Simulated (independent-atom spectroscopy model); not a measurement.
# Characterising BePd on paper

Aim: from the formula and density of BePd, work out its X-ray refractive index, its attenuation of X-rays, its core-loss edges and its fluorescence spectrum.

The numbers are computed with independent-atom spectroscopy model (version 2): independent atoms, textbook formulas over atomic cross sections; no chemical shifts or fine structure; level and line energies, yields and scattering factors come from tables.

## (1) The sample

| Quantity | Value |
| --- | --- |
| formula | BePd |
| density | 8.61 g/cm³ (from a deposited cell) |
| molar mass | 115.43 g/mol |
| atoms per volume | 89.8 per nm³ |

| element | atoms (%) | mass (%) |
| --- | --- | --- |
| Be | 50.0 | 7.8 |
| Pd | 50.0 | 92.2 |

## (2) δ and β against photon energy

Model: refractive index n = 1 - delta + i beta from Henke atomic scattering factors, independent atoms (rough under about 100 eV); 1/e length of the intensity, critical angle sqrt(2 delta) where beta is under 0.3 delta.

Input values:

```json
{
  "elements": ["Be", "Pd"],
  "counts": [1, 1],
  "density": 8.61,
  "photon_energy": [91.84, 277.0, 1486.7, 2640.0, 2984.3, 6930.3, 16200.0, 16900.0, 17479.3, 22162.9, 26900.0]
}
```

Units: density in g/cm³, photon_energy in eV.

The script writes no log. Its result record:

```text
status: converged
delta: [0.085319, 0.0067315, 0.00062165, 0.00018801, 0.00013727, 3.2351e-05, 5.8039e-06, 5.3232e-06, 4.9683e-06, 3.0297e-06, 2.084e-06]
beta: [0.031208, 0.0022339, 0.00014199, 1.9696e-05, 1.2524e-05, 3.3207e-06, 1.3657e-07, 1.1642e-07, 1.0253e-07, 4.2056e-08, 1.3241e-07]
attenuation_length [um]: [0.034424, 0.15945, 0.4674, 1.8975, 2.6398, 4.2872, 44.595, 50.146, 55.055, 105.85, 27.7]
critical_angle [deg]: ["-", "-", 2.0203, 1.111, 0.94935, 0.46088, 0.19521, 0.18695, 0.18061, 0.14104, 0.11697]
electron_density [1/A^3]: 2.2464
```

As a table, with the wavelength and the ratio β/δ:

| energy (eV) | λ (nm) | δ | β | β/δ | 1/e length (μm) |
| --- | --- | --- | --- | --- | --- |
| 91.840 | 13.50 | 0.0853 | 0.0312 | 0.37 | 0.0344 |
| 277.00 | 4.476 | 0.00673 | 0.00223 | 0.33 | 0.159 |
| 1486.7 | 0.8340 | 6.22e-04 | 1.42e-04 | 0.23 | 0.467 |
| 2640.0 | 0.4696 | 1.88e-04 | 1.97e-05 | 0.10 | 1.90 |
| 2984.3 | 0.4155 | 1.37e-04 | 1.25e-05 | 0.091 | 2.64 |
| 6930.3 | 0.1789 | 3.24e-05 | 3.32e-06 | 0.10 | 4.29 |
| 16200 | 0.07653 | 5.80e-06 | 1.37e-07 | 0.024 | 44.6 |
| 16900 | 0.07336 | 5.32e-06 | 1.16e-07 | 0.022 | 50.1 |
| 17479 | 0.07093 | 4.97e-06 | 1.03e-07 | 0.021 | 55.1 |
| 22163 | 0.05594 | 3.03e-06 | 4.21e-08 | 0.014 | 106 |
| 26900 | 0.04609 | 2.08e-06 | 1.32e-07 | 0.064 | 27.7 |

## (3) Attenuation of hard X-rays

Model: mass attenuation by the mixture rule over the Elam, Ravel and Sieber tables (photoabsorption, coherent and incoherent scattering); narrow-beam half-value layer.

Input values:

```json
{
  "elements": ["Be", "Pd"],
  "counts": [1, 1],
  "density": 8.61,
  "photon_energy": [5, 17.48, 51.4, 96.1, 122.1, 200, 300, 376.0, 511, 661.7]
}
```

Units: density in g/cm³, photon_energy in keV.

The script writes no log. Its result record:

```text
status: converged
mass_attenuation [cm^2/g]: [637.8, 22.62, 7.5828, 1.418, 0.77595, 0.26919, 0.14627, 0.11467, 0.088826, 0.074542]
half_value_layer [mm]: [0.0012622, 0.035589, 0.10617, 0.56775, 1.0375, 2.9906, 5.5039, 7.0208, 9.0632, 10.8]
photo_share [%]: [99.352, 94.131, 95.07, 85.575, 78.018, 53.553, 31.049, 21.31, 12.366, 7.8646]
coherent_share [%]: [0.64169, 5.4654, 3.3684, 6.1703, 7.3832, 8.6497, 7.3794, 6.0963, 4.334, 3.1106]
incoherent_share [%]: [0.0064015, 0.40395, 1.5612, 8.2551, 14.599, 37.798, 61.571, 72.593, 83.3, 89.025]
```

With the share that passes 1 mm:

| energy (keV) | μ/ρ (cm²/g) | μ (1/cm) | half-value layer (mm) | through 1 mm |
| --- | --- | --- | --- | --- |
| 5.000 | 638 | 5490 | 0.00126 | < 1e-13 |
| 17.48 | 22.6 | 195 | 0.0356 | 3.5e-09 |
| 51.40 | 7.58 | 65.3 | 0.106 | 0.0015 |
| 96.10 | 1.42 | 12.2 | 0.568 | 0.29 |
| 122.1 | 0.776 | 6.68 | 1.04 | 0.51 |
| 200.0 | 0.269 | 2.32 | 2.99 | 0.79 |
| 300.0 | 0.146 | 1.26 | 5.50 | 0.88 |
| 376.0 | 0.115 | 0.987 | 7.02 | 0.91 |
| 511.0 | 0.0888 | 0.765 | 9.06 | 0.93 |
| 661.7 | 0.0745 | 0.642 | 10.8 | 0.94 |

## (4) Core-loss edges

Model: core-loss signal of a thin specimen = atoms x partial cross section (first Born, Dirac-Hartree-Slater continuum), each subshell from its own tabulated edge; single scattering, no white lines; K, p, d and f edges from 35 to 3200 eV, the lower partner alone where a pair is split widely.

Input values:

```json
{
  "elements": ["Be", "Pd"],
  "counts": [1, 1],
  "density": 8.61,
  "beam_energy": 200,
  "collection_angle": 10,
  "window": 200
}
```

Units: density in g/cm³, beam_energy in keV, collection_angle in mrad, window in eV.

The script writes no log. Its result record:

```text
status: converged
edge_element: ["Pd", "Be", "Pd", "Pd", "Pd"]
edge_name: ["N23", "K", "M45", "M23", "L3"]
edge_energy [eV]: [50.9, 111.5, 335.2, 532.3, 3173.0]
edge_cross_section [b]: [72215.0, 28924.0, 25678.0, 2796.5, 37.184]
edge_signal [% of strongest]: [100.0, 40.052, 35.558, 3.8725, 0.051491]
```

Spectrum (EELS); heights are relative areas.

```
Pd N23 50.90       100 ################################
  Be K 111.5      40.1 ############################
Pd M45 335.2      35.6 ############################
Pd M23 532.3      3.87 ###################
  Pd L3 3173    0.0515 ###
```
(bars on a logarithmic scale, % of the strongest)

## (5) Fluorescence lines

Model: primary fluorescence of a thick sample under monochromatic X-rays (Sherman equation, cascade cross sections of xraylib); no secondary enhancement or detector response; lines over 1 keV and 0.3 percent, close pairs merged; depth is the 1/e depth of the way in and out.

Input values:

```json
{
  "elements": ["Be", "Pd"],
  "counts": [1, 1],
  "density": 8.61,
  "photon_energy": 20.216,
  "incidence_angle": 60,
  "take_off_angle": 40
}
```

Units: density in g/cm³, photon_energy in keV, incidence_angle in degrees, take_off_angle in degrees.

The script writes no log. Its result record:

```text
status: converged
line_element: ["Pd", "Pd", "Pd", "Pd", "Pd", "Pd", "Pd", "Pd", "Pd"]
line_name: ["Ll", "Ln", "La1+2", "Lb1", "Lb3+4", "Lb6", "Lb2+15", "Lg1", "Lg2+3"]
line_energy [keV]: [2.5034, 2.6604, 2.8381, 2.9903, 3.0625, 3.0869, 3.1718, 3.3288, 3.5532]
line_intensity [% of strongest]: [2.7549, 0.91583, 100.0, 40.629, 25.254, 0.8515, 10.62, 1.3485, 1.4154]
line_depth [um]: [1.0718, 1.243, 1.4541, 1.6497, 1.749, 1.7833, 1.9058, 0.65828, 0.56225]
```

Spectrum (XRF), without widths or background.

```
    Pd Lℓ 2.503      2.75 #
    Pd Lη 2.660     0.916 
 Pd Lα1+2 2.838       100 ################################
   Pd Lβ1 2.990      40.6 #############
 Pd Lβ3+4 3.062      25.3 ########
   Pd Lβ6 3.087     0.852 
Pd Lβ2+15 3.172      10.6 ###
   Pd Lγ1 3.329      1.35 
 Pd Lγ2+3 3.553      1.42
```
(% of the strongest)

## (6) Summary of results

| quantity | value |
| --- | --- |
| δ, β at 26900 eV | 2.08e-06, 1.32e-07 |
| 1/e length at 26900 eV | 27.7 μm |
| critical angle there | 0.117° |
| half-value layer at 5.000 and 661.7 keV | 0.00126 and 10.8 mm |
| strongest loss edge | Pd N23, 50.90 eV |
| strongest fluorescence line | Pd Lα1+2, 2.838 keV |
| depth of that line | 1.45 μm |

β rises between 22160 and 26900 eV, so an absorption edge lies between them. Absorption leads at 200.0 keV and Compton scattering from 300.0 keV on. In the loss spectrum the strongest is Pd N23 at 50.90 eV; Pd gives 78 % of the summed signal with 50 % of the atoms. In the fluorescence the strongest is Pd Lα1+2 at 2.838 keV; Pd gives 100 % of the summed signal with 50 % of the atoms. Be shows nothing within the model's range and threshold. Bonding is absent from the model, so shifts and fine structure near edges are missing.
